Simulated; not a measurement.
**Bi: stress in a strained cell**

Aim: deform Bi (zz strain of +1 %) and compute stress, forces and field gradients with LAPW, PAW and all-electron datasets made for the crystal.

Computed with an electronic-structure code (DFT PBEsol, scalar-relativistic, unless a step's input says otherwise).

### Step 1. Starting point

Symmetry: C2/m, No. 12, monoclinic system. The conventional cell has a = 6.673 Å, b = 6.111 Å, c = 3.300 Å, α = 90.00°, β = 110.41°, γ = 90.00°. Around Bi (site symmetry m) lie 6 Bi at 3.15 to 3.31 Å.

Structure file:

```cif
data_structure
_symmetry_space_group_name_H-M 'C2/m'
_symmetry_Int_Tables_number 12
_cell_length_a 6.6726
_cell_length_b 6.1108
_cell_length_c 3.3001
_cell_angle_alpha 90.000
_cell_angle_beta 110.412
_cell_angle_gamma 90.000
_cell_volume 126.11
loop_
_atom_site_label
_atom_site_type_symbol
_atom_site_symmetry_multiplicity
_atom_site_Wyckoff_symbol
_atom_site_fract_x
_atom_site_fract_y
_atom_site_fract_z
_atom_site_occupancy
Bi1 Bi 4 i 0.75180 0.50000 0.14900 1
```

The file gives the conventional cell by its symmetry; the runs use the cell typed in the input.

Atoms are numbered in the order of the input: Bi1, Bi2.

### Step 2. After the deformation

Space group C2/m before, C2/m after.

### Step 3. Full-potential LAPW

Input file input.yaml:

```yaml
crystal:
  lattice:
    - [3.33628, -3.0554, 0.0]
    - [3.33628, 3.0554, 0.0]
    - [-1.15098, 0.0, 3.1238391]
  atoms:
    - { symbol: Bi, position: [0.2518, 0.2518, 0.149] }
    - { symbol: Bi, position: [0.7482, 0.7482, 0.851] }
kpoints:
  mp_grid: { grid: [8, 8, 11] }
  band_path:
    path:
      - [0.0, 0.0, 0.0]
      - [-0.4881420667, 0.4881420667, 0.0]
      - [-0.5118579333, -0.4881420667, 0.0]
      - [-0.5, -0.5, 0.0]
      - [0.0, 0.0, 0.0]
      - [-0.5, -0.5, 0.5]
      - [-0.6768769994, -0.3231230006, 0.5]
      - [-0.3231230006, 0.3231230006, 0.5]
      - [0.0, 0.0, 0.5]
    npoints: 5
scf:
  occupations: { method: fermi_dirac, width: 0.05 }
hamiltonian:
  xc: pbesol
  pseudopotentials: { kind: all_electron, lapw: { basis_error: 0.00025 } }
output:
  forces: true
  stress: true
  eigenvalues: true
```

Started as:

```
> dft run input.yaml --threads 1 --pin off --max-ram 3072MiB --backend cpu --events-out ev --progress --plain --runs-dir out
```

Log, shortened:

```text
LAPW: plane waves up to 7.775 Å⁻¹, error target 2.5e-4 eV per atom; small_component_spin mean_spin; Bi in spheres of 1.579 Å, 37 of its electrons in bands, Dirac shells []
[...]
Pseudopotentials: kind: all_electron
Pseudopotential: Bi, LAPW, valence charge 37, Koelling and Harmon's equation, gaussian nucleus
Functional definition: PBEsol
[...]
Crystal: 2 atoms, lattice volume = 63.687 Å³
Basis set: ecut = 230.3083412002467 eV, 505 PW (Γ), exchange–correlation at level 2
Bands: 45, of which v1, the nominal top of the filled ones, is band 37 counted from 1 (36 counted from 0)
Symmetry: 4 space group operations
Space group: C2/m (ITA 12), of the structure as read, at distance tolerance 4.0e-5 Å
k-points: 201 of 704
[...]
SCF iter   1: F=—  HF=-1171102.887116 eV  |F-HF|=—  |Δ(HF+E_count)|=         —  Δρ=7.04e-3  dr2=2.33e-2  ethr=3.13e-5  ⟨swp⟩=3.1  Hψ=57351  notcnv=0
[...]
SCF iter   7: F=-1171102.876130 eV  HF=-1171102.876130 eV  |F-HF|=1.86e-9  |Δ(HF+E_count)|=   4.26e-8  Δρ=1.64e-6  dr2=2.24e-9  ethr=2.71e-11  ⟨swp⟩=3.0  Hψ=26769  notcnv=0
[...]
NSCF: frozen V_eff on 41 k-points
SCF converged after 7 iterations
Free energy (F): -1171102.876130 eV
[...]
E sigma→0 (E₀):  -1171102.872035 eV
Entropy (-TS):   -0.008190 eV (-4.095 meV/atom)
Fermi energy:    15.110869 eV
[...]
--- Forces (eV/Å), atoms counted from 1 ---
  atom   1  Bi    -0.05841760     0.00000000    -0.05886131
  atom   2  Bi     0.05841760     0.00000000     0.05886131
[...]
--- Stress (GPa, compression-positive) ---
        1.473990       0.000000       0.022402
        0.000000      -0.043554       0.000000
        0.022402       0.000000       0.400173
  P = ⅓ Tr σ = 0.6102 GPa (6.102 kbar)
--- Band table (eV; the first three rows and the last of 201) ---
[...]
```

Run time: 1.8 min. Hardware: 1 thread of Arm Neoverse V1, shared host; peak memory 0.86 GiB.

This run gives: pressure 0.61 GPa; no gap; largest force 0.083 eV/Å.

### Step 4. Frozen-core PAW

Input file input.yaml:

```yaml
crystal:
  lattice:
    - [3.33628, -3.0554, 0.0]
    - [3.33628, 3.0554, 0.0]
    - [-1.15098, 0.0, 3.1238391]
  atoms:
    - { symbol: Bi, position: [0.2518, 0.2518, 0.149] }
    - { symbol: Bi, position: [0.7482, 0.7482, 0.851] }
kpoints:
  mp_grid: { grid: [8, 8, 11] }
scf:
  occupations: { method: fermi_dirac, width: 0.05 }
hamiltonian:
  xc: pbesol
  pseudopotentials: { kind: paw }
output:
  forces: true
  stress: true
  eigenvalues: true
  efg: { contact_densities: true }
```

Started as:

```
> dft run input.yaml --threads 1 --pin off --max-ram 3072MiB --backend cpu --events-out ev --progress --plain --runs-dir out
```

Log, shortened:

```text
Bi: output.efg is read without spin–orbit coupling, which moves field gradients at and beside such atoms by some per cent and up to a factor of two; PAW files take it under magnetization.noncollinear and magnetization.spin_orbit
[...]
Pseudopotentials: kind: paw
Pseudopotential: Bi, paw, valence charge 15, recommended cutoff 420 eV (normal)
Functional definition: PBEsol
[...]
Crystal: 2 atoms, lattice volume = 63.687 Å³
Basis set: ecut = 420 eV, 1265 PW (Γ), exchange–correlation on 64×64×48 points (8 copies of the dense FFT grid, shifted against one another)
Bands: 19, of which v1, the nominal top of the filled ones, is band 15 counted from 1 (14 counted from 0)
Symmetry: 4 space group operations
Space group: C2/m (ITA 12), of the structure as read, at distance tolerance 4.0e-5 Å
k-points: 201 of 704
[...]
  atom   1  Bi    -0.05867233     0.00000000    -0.05918117
  atom   2  Bi     0.05867233     0.00000000     0.05918117
[...]
--- Stress (GPa, compression-positive) ---
        1.452121       0.000000       0.020500
        0.000000      -0.064268       0.000000
        0.020500       0.000000       0.379633
  P = ⅓ Tr σ = 0.5892 GPa (5.892 kbar)
--- PAW observables at the nuclei: V_zz in 10²¹ V/m², potentials from the cell's mean, atoms counted from 1 ---
  atom   1  Bi V_zz =   -12.668599   η = 0.0510   by run symmetry: allowed
            electrostatic potential = -17832.520349 V   contact ρ = 17883935.590414 e/Å³
  atom   2  Bi V_zz =   -12.668599   η = 0.0510   by run symmetry: allowed
            electrostatic potential = -17832.520349 V   contact ρ = 17883935.590414 e/Å³
--- Band table (eV; the first three rows and the last of 201) ---
  k-point 0: bands = ["-11.8596", "-11.7931", "-11.7502", "-11.7417", "-11.6361", "-11.5974", "-11.5824", "-11.5774", "-11.5328", "-11.4279", "-2.3910", "2.1637", "7.9164", "8.1279", "13.8055", "14.6283", "15.0473", "15.1337", "15.5083"]
[...]
```

Wall time 14 s (1 thread of Arm Neoverse V1, shared host); peak memory 0.5 GiB.

In short: pressure 0.59 GPa; no gap; largest force 0.083 eV/Å; Vzz Bi1 -12.67 (η = 0.05) (10²¹ V/m²).

### Step 5. Datasets made for this crystal

Changes to input.yaml since step 4:

```diff
@@ -14,3 +14,3 @@
   xc: pbesol
-  pseudopotentials: { kind: paw }
+  pseudopotentials: { kind: all_electron, datasets: crystal }
 output:
```

Started as:

```
> dft run input.yaml --threads 1 --pin off --max-ram 3072MiB --backend cpu --events-out ev --progress --plain --runs-dir out
```

Log, shortened:

```text
[...]
Bi: output.efg is read without spin–orbit coupling, which moves field gradients at and beside such atoms by some per cent and up to a factor of two; PAW files take it under magnetization.noncollinear and magnetization.spin_orbit
[...]
Pseudopotentials: kind: all_electron
Pseudopotential: Bi, paw, valence charge 15, recommended cutoff 260 eV (normal), Koelling and Harmon's equation, gaussian nucleus
Functional definition: PBEsol
[...]
Crystal: 2 atoms, lattice volume = 63.687 Å³
Basis set: ecut = 260 eV, 603 PW (Γ), exchange–correlation on 48×48×36 points (8 copies of the dense FFT grid, shifted against one another)
Bands: 19, of which v1, the nominal top of the filled ones, is band 15 counted from 1 (14 counted from 0)
Symmetry: 4 space group operations
Space group: C2/m (ITA 12), of the structure as read, at distance tolerance 4.0e-5 Å
k-points: 201 of 704
[...]
  atom   1  Bi    -0.05842856     0.00000000    -0.05886846
  atom   2  Bi     0.05842856     0.00000000     0.05886846
[...]
--- Stress (GPa, compression-positive) ---
        1.474084       0.000000       0.022629
        0.000000      -0.043212       0.000000
        0.022629       0.000000       0.400373
  P = ⅓ Tr σ = 0.6104 GPa (6.104 kbar)
--- PAW observables at the nuclei: V_zz in 10²¹ V/m², potentials from the cell's mean, atoms counted from 1 ---
  atom   1  Bi V_zz =   -12.711115   η = 0.0498   by run symmetry: allowed
            electrostatic potential = -17829.286280 V   contact ρ = 17871090.144365 e/Å³
  atom   2  Bi V_zz =   -12.711115   η = 0.0498   by run symmetry: allowed
            electrostatic potential = -17829.286280 V   contact ρ = 17871090.144365 e/Å³
--- Band table (eV; the first three rows and the last of 201) ---
  k-point 0: bands = ["-7.8412", "-7.7732", "-7.7303", "-7.7230", "-7.6156", "-7.5792", "-7.5620", "-7.5593", "-7.5144", "-7.4100", "1.6360", "6.1915", "11.9431", "12.1534", "17.8328", "18.6538", "19.0736"]
[...]
```

It took 23 s on 1 thread of Arm Neoverse V1, shared host; peak memory 0.64 GiB.

Result: pressure 0.61 GPa; no gap; largest force 0.083 eV/Å; Vzz Bi1 -12.71 (η = 0.05) (10²¹ V/m²).

### Step 6. Stress and forces compared

Stress (GPa, compression positive):

| method | xx | yy | zz | yz | xz | xy |
| --- | --- | --- | --- | --- | --- | --- |
| LAPW | 1.47 | -0.04 | 0.40 | 0.00 | 0.02 | 0.00 |
| PAW | 1.45 | -0.06 | 0.38 | 0.00 | 0.02 | 0.00 |
| crystal datasets | 1.47 | -0.04 | 0.40 | 0.00 | 0.02 | 0.00 |

Forces (eV/Å):

| atom | LAPW x | LAPW y | LAPW z | PAW x | PAW y | PAW z | crystal datasets x | crystal datasets y | crystal datasets z |
| --- | --- | --- | --- | --- | --- | --- | --- | --- | --- |
| Bi1 | -0.058 | 0.000 | -0.059 | -0.059 | 0.000 | -0.059 | -0.058 | 0.000 | -0.059 |
| Bi2 | 0.058 | 0.000 | 0.059 | 0.059 | 0.000 | 0.059 | 0.058 | 0.000 | 0.059 |

| method | pressure (GPa) | largest force (eV/Å) | Vzz Bi1 (10²¹ V/m²) | SCF cycles, all passes |
| --- | --- | --- | --- | --- |
| LAPW | 0.61 | 0.083 | – | 7 |
| PAW | 0.59 | 0.083 | -12.67 | 6 |
| crystal datasets | 0.61 | 0.083 | -12.71 | 7 |

### Step 7. Summary of results

```
                                 quantity                                           value
                                 pressure  LAPW 0.61, PAW 0.59, crystal datasets 0.61 GPa
largest shear or deviatoric stress (LAPW)                                        0.86 GPa
```

In words: The largest part of the stress beyond the pressure is 0.86 GPa in size, in the xx component; the atoms are carried along and not relaxed. No run of the undeformed cell stands beside it, so the pressure holds what the given cell had before the change. PAW: stress within 0.02 GPa of LAPW, forces within 1 meV/Å. Crystal datasets: stress within 0.01 GPa of LAPW, forces within 1 meV/Å. Spin-orbit coupling is left out, though the cell holds Bi; in elements this heavy it can shift bands and gaps by tenths of an eV.
